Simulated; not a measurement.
# WH3 (quartet): PBE, BLYP, r2SCAN, B97M-V, PBE0, B3LYP over vertical spin and charge gaps, def2-QZVPP, part 2 of 3

The steps go on from the part before.

### Step 13. r2SCAN, charge 0, doublet

The input, in.yaml:

```yaml
crystal:
  periodic: [false, false, false]
  atoms:
    - {symbol: W, position_ang: [0.000018, 0.000018, -0.007849]}
    - {symbol: H, position_ang: [1.638941, 0.014192, 0.481052]}
    - {symbol: H, position_ang: [-0.834382, 1.411605, 0.478453]}
    - {symbol: H, position_ang: [-0.807904, -1.429056, 0.472050]}
basis:
  gaussian: {orbitals: "def2-QZVPP.json"}
magnetization: {spin_polarized: true, initial_magnetization: 1}
hamiltonian: {xc: {name: r2SCAN}}
```

The run is started by

```bash
$ dft run in.yaml --threads 2 --pin off --events-out ev --progress --plain --max-ram 15360MiB --backend cuda --devices 0, --max-vram 18GiB
```

The program printed, cut to the lines that bear on the results:

```text
Functional definition: r2SCAN
  name "r2SCAN"
  cite "Furness, Kaplan, Ning, Perdew & Sun, J. Phys. Chem. Lett. 11, 8208 (2020) doi:10.1021/acs.jpclett.0c02405"
  cite "Furness, Kaplan, Ning, Perdew & Sun, J. Phys. Chem. Lett. 11, 9248 (2020) doi:10.1021/acs.jpclett.0c03077"
  parent r2scan
[...]
617 factors; their error is unknown
[...]
mean field -1871.58372129 eV, -68.7794331523 hartree, gradient 1.2e-5 eV, S^2 1.757284; 4 other end points of the search recorded, 0 dependent functions left out
reference -1871.58373981 eV, -68.7794338330 hartree; 9, 8 occupied and 162, 163 virtual orbitals, 617 factors
Total energy: -1871.58373981 eV, -68.7794338330 hartree
```

Run time: 4 s. Hardware: 1 × H100 (card shared with other runs) with 2 threads of AMD EPYC 7R13, shared host; peak host memory 0.84 GiB.

From the report: ⟨S²⟩ of the determinant 1.757 (pure doublet: 0.75). The determinant is far from a pure spin state, so its energy mixes those of several spin states (harmless only where they are near-degenerate, as at dissociation).

From charge 0, quartet: +63.8 kJ/mol.

### Step 14. r2SCAN, charge 0, sextet

in.yaml: that of step 13 with these lines changed.

```diff
@@ -9,3 +9,3 @@
   gaussian: {orbitals: "def2-QZVPP.json"}
-magnetization: {spin_polarized: true, initial_magnetization: 1}
+magnetization: {spin_polarized: true, initial_magnetization: 5}
 hamiltonian: {xc: {name: r2SCAN}}
```

Same command.

The program printed, cut to the lines that bear on the results:

```text
Functional definition: r2SCAN
  name "r2SCAN"
  cite "Furness, Kaplan, Ning, Perdew & Sun, J. Phys. Chem. Lett. 11, 8208 (2020) doi:10.1021/acs.jpclett.0c02405"
  cite "Furness, Kaplan, Ning, Perdew & Sun, J. Phys. Chem. Lett. 11, 9248 (2020) doi:10.1021/acs.jpclett.0c03077"
  parent r2scan
[...]
617 factors; their error is unknown
[...]
mean field -1867.87791294 eV, -68.6432472074 hartree, gradient 3.8e-6 eV, S^2 8.762492; 18 other end points of the search recorded, 0 dependent functions left out
reference -1867.87793510 eV, -68.6432480218 hartree; 11, 6 occupied and 160, 165 virtual orbitals, 617 factors
Total energy: -1867.87793510 eV, -68.6432480218 hartree
```

It took 9.5 s on 1 × H100 (card shared with other runs) with 2 threads of AMD EPYC 7R13, shared host; peak host memory 0.85 GiB.

From the report: ⟨S²⟩ of the determinant 8.762 (pure sextet: 8.75).

From charge 0, quartet: +421.4 kJ/mol.

### Step 15. r2SCAN, charge 1, triplet

in.yaml: that of step 14 with these lines changed.

```diff
@@ -9,3 +9,4 @@
   gaussian: {orbitals: "def2-QZVPP.json"}
-magnetization: {spin_polarized: true, initial_magnetization: 5}
+total_charge: 1
+magnetization: {spin_polarized: true, initial_magnetization: 2}
 hamiltonian: {xc: {name: r2SCAN}}
```

Same command.

The program printed, cut to the lines that bear on the results:

```text
Functional definition: r2SCAN
  name "r2SCAN"
  cite "Furness, Kaplan, Ning, Perdew & Sun, J. Phys. Chem. Lett. 11, 8208 (2020) doi:10.1021/acs.jpclett.0c02405"
  cite "Furness, Kaplan, Ning, Perdew & Sun, J. Phys. Chem. Lett. 11, 9248 (2020) doi:10.1021/acs.jpclett.0c03077"
  parent r2scan
[...]
617 factors; their error is unknown
[...]
mean field -1863.41312293 eV, -68.4791692010 hartree, gradient 4.3e-6 eV, S^2 2.023684; 11 other end points of the search recorded, 0 dependent functions left out
reference -1863.41313613 eV, -68.4791696860 hartree; 9, 7 occupied and 162, 164 virtual orbitals, 617 factors
Total energy: -1863.41313613 eV, -68.4791696860 hartree
```

It took 7 s on 1 × H100 (card shared with other runs) with 2 threads of AMD EPYC 7R13, shared host; peak host memory 0.85 GiB.

From the report: ⟨S²⟩ of the determinant 2.024 (pure triplet: 2.00).

From charge 0, quartet: +852.1 kJ/mol.

### Step 16. r2SCAN, charge 1, quintet

in.yaml: that of step 15 with these lines changed.

```diff
@@ -10,3 +10,3 @@
 total_charge: 1
-magnetization: {spin_polarized: true, initial_magnetization: 2}
+magnetization: {spin_polarized: true, initial_magnetization: 4}
 hamiltonian: {xc: {name: r2SCAN}}
```

Launched as before.

The program printed, cut to the lines that bear on the results:

```text
Functional definition: r2SCAN
  name "r2SCAN"
  cite "Furness, Kaplan, Ning, Perdew & Sun, J. Phys. Chem. Lett. 11, 8208 (2020) doi:10.1021/acs.jpclett.0c02405"
  cite "Furness, Kaplan, Ning, Perdew & Sun, J. Phys. Chem. Lett. 11, 9248 (2020) doi:10.1021/acs.jpclett.0c03077"
  parent r2scan
[...]
617 factors; their error is unknown
[...]
mean field -1861.22260746 eV, -68.3986692420 hartree, gradient 2.8e-6 eV, S^2 6.010045; 8 other end points of the search recorded, 0 dependent functions left out
reference -1861.22262069 eV, -68.3986697282 hartree; 10, 6 occupied and 161, 165 virtual orbitals, 617 factors
Total energy: -1861.22262069 eV, -68.3986697282 hartree
```

Run time: 4.6 s. Hardware: 1 × H100 (card shared with other runs) with 2 threads of AMD EPYC 7R13, shared host; peak host memory 0.84 GiB.

From the report: ⟨S²⟩ of the determinant 6.010 (pure quintet: 6.00).

From charge 0, quartet: +1063.5 kJ/mol.

### Step 17. B97M-V, charge 0, quartet

in.yaml: that of step 16 with these lines changed.

```diff
@@ -9,4 +9,3 @@
   gaussian: {orbitals: "def2-QZVPP.json"}
-total_charge: 1
-magnetization: {spin_polarized: true, initial_magnetization: 4}
-hamiltonian: {xc: {name: r2SCAN}}
+magnetization: {spin_polarized: true, initial_magnetization: 3}
+hamiltonian: {xc: {name: B97M-V}}
```

Launched as before.

The program printed, cut to the lines that bear on the results:

```text
Functional definition: B97M-V
  name "B97M-V"
  cite "Mardirossian & Head-Gordon, J. Chem. Phys. 142, 074111 (2015) doi:10.1063/1.4907719"
  cite "Becke, J. Chem. Phys. 107, 8554 (1997) doi:10.1063/1.475007"
  cite "Vydrov & Van Voorhis, J. Chem. Phys. 133, 244103 (2010) doi:10.1063/1.3521275"
  # Of w^i u^j: cxij and so on, Table III.
[...]
  gx(w, u) = cx00 + cx01*u + cx02*u^2 + (cx10 + cx11*u)*w
[...]
  gos(w, u) = cos00 + cos01*u + cos03*u^3 + cos10*w + cos32*w^3*u^2
[...]
      + integral(e_c_pw_mod_opposite_spin*gos(b97_w_opposite, b97_u_opposite)) + vv10(b, c)
617 factors; their error is unknown
[...]
mean field -1871.30515104 eV, -68.7691958845 hartree, gradient 1.9e-5 eV, S^2 3.786072; 0 other end points of the search recorded, 0 dependent functions left out
reference -1871.30522264 eV, -68.7691985156 hartree; 10, 7 occupied and 161, 164 virtual orbitals, 617 factors
Total energy: -1871.30522264 eV, -68.7691985156 hartree
```

It took 4.4 s on 1 × H100 (card shared with other runs) with 2 threads of AMD EPYC 7R13, shared host; peak host memory 0.9 GiB.

From the report: ⟨S²⟩ of the determinant 3.786 (pure quartet: 3.75).

### Step 18. B97M-V, charge 0, doublet

in.yaml: that of step 17 with these lines changed.

```diff
@@ -9,3 +9,3 @@
   gaussian: {orbitals: "def2-QZVPP.json"}
-magnetization: {spin_polarized: true, initial_magnetization: 3}
+magnetization: {spin_polarized: true, initial_magnetization: 1}
 hamiltonian: {xc: {name: B97M-V}}
```

Same command.

The program printed, cut to the lines that bear on the results:

```text
Functional definition: B97M-V
  name "B97M-V"
  cite "Mardirossian & Head-Gordon, J. Chem. Phys. 142, 074111 (2015) doi:10.1063/1.4907719"
  cite "Becke, J. Chem. Phys. 107, 8554 (1997) doi:10.1063/1.475007"
  cite "Vydrov & Van Voorhis, J. Chem. Phys. 133, 244103 (2010) doi:10.1063/1.3521275"
  # Of w^i u^j: cxij and so on, Table III.
[...]
  gx(w, u) = cx00 + cx01*u + cx02*u^2 + (cx10 + cx11*u)*w
[...]
  gos(w, u) = cos00 + cos01*u + cos03*u^3 + cos10*w + cos32*w^3*u^2
[...]
      + integral(e_c_pw_mod_opposite_spin*gos(b97_w_opposite, b97_u_opposite)) + vv10(b, c)
617 factors; their error is unknown
[...]
mean field -1870.49516425 eV, -68.7394294189 hartree, gradient 7.4e-6 eV, S^2 1.757492; 13 other end points of the search recorded, 0 dependent functions left out
reference -1870.49523924 eV, -68.7394321748 hartree; 9, 8 occupied and 162, 163 virtual orbitals, 617 factors
Total energy: -1870.49523924 eV, -68.7394321748 hartree
```

It took 13 s on 1 × H100 (card shared with other runs) with 2 threads of AMD EPYC 7R13, shared host; peak host memory 0.93 GiB.

From the report: ⟨S²⟩ of the determinant 1.757 (pure doublet: 0.75). The determinant is far from a pure spin state, so its energy mixes those of several spin states (harmless only where they are near-degenerate, as at dissociation).

From charge 0, quartet: +78.2 kJ/mol.

### Step 19. B97M-V, charge 0, sextet

in.yaml: that of step 18 with these lines changed.

```diff
@@ -9,3 +9,3 @@
   gaussian: {orbitals: "def2-QZVPP.json"}
-magnetization: {spin_polarized: true, initial_magnetization: 1}
+magnetization: {spin_polarized: true, initial_magnetization: 5}
 hamiltonian: {xc: {name: B97M-V}}
```

Launched as before.

The program printed, cut to the lines that bear on the results:

```text
Functional definition: B97M-V
  name "B97M-V"
  cite "Mardirossian & Head-Gordon, J. Chem. Phys. 142, 074111 (2015) doi:10.1063/1.4907719"
  cite "Becke, J. Chem. Phys. 107, 8554 (1997) doi:10.1063/1.475007"
  cite "Vydrov & Van Voorhis, J. Chem. Phys. 133, 244103 (2010) doi:10.1063/1.3521275"
  # Of w^i u^j: cxij and so on, Table III.
[...]
  gx(w, u) = cx00 + cx01*u + cx02*u^2 + (cx10 + cx11*u)*w
[...]
  gos(w, u) = cos00 + cos01*u + cos03*u^3 + cos10*w + cos32*w^3*u^2
[...]
      + integral(e_c_pw_mod_opposite_spin*gos(b97_w_opposite, b97_u_opposite)) + vv10(b, c)
617 factors; their error is unknown
[...]
mean field -1866.81080068 eV, -68.6040315552 hartree, gradient 1.2e-6 eV, S^2 8.763718; 6 other end points of the search recorded, 0 dependent functions left out
reference -1866.81087445 eV, -68.6040342663 hartree; 11, 6 occupied and 160, 165 virtual orbitals, 617 factors
Total energy: -1866.81087445 eV, -68.6040342663 hartree
```

Wall time 14 s (1 × H100 (card shared with other runs) with 2 threads of AMD EPYC 7R13, shared host); peak host memory 0.93 GiB.

From the report: ⟨S²⟩ of the determinant 8.764 (pure sextet: 8.75).

From charge 0, quartet: +433.6 kJ/mol.

### Step 20. B97M-V, charge 1, triplet

in.yaml: that of step 19 with these lines changed.

```diff
@@ -9,3 +9,4 @@
   gaussian: {orbitals: "def2-QZVPP.json"}
-magnetization: {spin_polarized: true, initial_magnetization: 5}
+total_charge: 1
+magnetization: {spin_polarized: true, initial_magnetization: 2}
 hamiltonian: {xc: {name: B97M-V}}
```

Same command.

The program printed, cut to the lines that bear on the results:

```text
Functional definition: B97M-V
  name "B97M-V"
  cite "Mardirossian & Head-Gordon, J. Chem. Phys. 142, 074111 (2015) doi:10.1063/1.4907719"
  cite "Becke, J. Chem. Phys. 107, 8554 (1997) doi:10.1063/1.475007"
  cite "Vydrov & Van Voorhis, J. Chem. Phys. 133, 244103 (2010) doi:10.1063/1.3521275"
  # Of w^i u^j: cxij and so on, Table III.
[...]
  gx(w, u) = cx00 + cx01*u + cx02*u^2 + (cx10 + cx11*u)*w
[...]
  gos(w, u) = cos00 + cos01*u + cos03*u^3 + cos10*w + cos32*w^3*u^2
[...]
      + integral(e_c_pw_mod_opposite_spin*gos(b97_w_opposite, b97_u_opposite)) + vv10(b, c)
617 factors; their error is unknown
[...]
mean field -1862.52895826 eV, -68.4466767487 hartree, gradient 6.6e-6 eV, S^2 2.025241; 9 other end points of the search recorded, 0 dependent functions left out
reference -1862.52901152 eV, -68.4466787058 hartree; 9, 7 occupied and 162, 164 virtual orbitals, 617 factors
Total energy: -1862.52901152 eV, -68.4466787058 hartree
```

Run time: 11 s. Hardware: 1 × H100 (card shared with other runs) with 2 threads of AMD EPYC 7R13, shared host; peak host memory 0.93 GiB.

From the report: ⟨S²⟩ of the determinant 2.025 (pure triplet: 2.00).

From charge 0, quartet: +846.8 kJ/mol.

### Step 21. B97M-V, charge 1, quintet

in.yaml: that of step 20 with these lines changed.

```diff
@@ -10,3 +10,3 @@
 total_charge: 1
-magnetization: {spin_polarized: true, initial_magnetization: 2}
+magnetization: {spin_polarized: true, initial_magnetization: 4}
 hamiltonian: {xc: {name: B97M-V}}
```

The command is unchanged.

The program printed, cut to the lines that bear on the results:

```text
Functional definition: B97M-V
  name "B97M-V"
  cite "Mardirossian & Head-Gordon, J. Chem. Phys. 142, 074111 (2015) doi:10.1063/1.4907719"
  cite "Becke, J. Chem. Phys. 107, 8554 (1997) doi:10.1063/1.475007"
  cite "Vydrov & Van Voorhis, J. Chem. Phys. 133, 244103 (2010) doi:10.1063/1.3521275"
  # Of w^i u^j: cxij and so on, Table III.
[...]
  gx(w, u) = cx00 + cx01*u + cx02*u^2 + (cx10 + cx11*u)*w
[...]
  gos(w, u) = cos00 + cos01*u + cos03*u^3 + cos10*w + cos32*w^3*u^2
[...]
      + integral(e_c_pw_mod_opposite_spin*gos(b97_w_opposite, b97_u_opposite)) + vv10(b, c)
617 factors; their error is unknown
[...]
mean field -1860.16888232 eV, -68.3599455574 hartree, gradient 6.5e-6 eV, S^2 6.010901; 13 other end points of the search recorded, 0 dependent functions left out
reference -1860.16893629 eV, -68.3599475410 hartree; 10, 6 occupied and 161, 165 virtual orbitals, 617 factors
Total energy: -1860.16893629 eV, -68.3599475410 hartree
```

Wall time 14 s (1 × H100 (card shared with other runs) with 2 threads of AMD EPYC 7R13, shared host); peak host memory 0.93 GiB.

From the report: ⟨S²⟩ of the determinant 6.011 (pure quintet: 6.00).

From charge 0, quartet: +1074.5 kJ/mol.

### Step 22. PBE0, charge 0, quartet

in.yaml: that of step 21 with these lines changed.

```diff
@@ -9,4 +9,4 @@
   gaussian: {orbitals: "def2-QZVPP.json"}
-total_charge: 1
-magnetization: {spin_polarized: true, initial_magnetization: 4}
-hamiltonian: {xc: {name: B97M-V}}
+magnetization: {spin_polarized: true, initial_magnetization: 3}
+hamiltonian: {xc: {name: PBE0}}
+output: {orbitals: {seedname: orbitals}}
```

Same command.

The program printed, cut to the lines that bear on the results:

```text
Functional definition: PBE0
  name "PBE0"
  cite "Adamo & Barone, J. Chem. Phys. 110, 6158 (1999) doi:10.1063/1.478522"
  cite "Perdew, Burke & Ernzerhof, Phys. Rev. Lett. 77, 3865 (1996) doi:10.1103/PhysRevLett.77.3865"
  parent pbe
[...]
672 factors; their error is unknown
[...]
mean field -1870.84520977 eV, -68.7522933546 hartree, gradient 3.1e-5 eV, S^2 3.778799; 0 other end points of the search recorded, 0 dependent functions left out
reference -1870.84524627 eV, -68.7522946958 hartree; 10, 7 occupied and 161, 164 virtual orbitals, 672 factors
Total energy: -1870.84524627 eV, -68.7522946958 hartree
```

Wall time 3.1 s (1 × H100 (card shared with other runs) with 2 threads of AMD EPYC 7R13, shared host); peak host memory 0.81 GiB.

From the report: ⟨S²⟩ of the determinant 3.779 (pure quartet: 3.75).

[end of part 2 of 3]
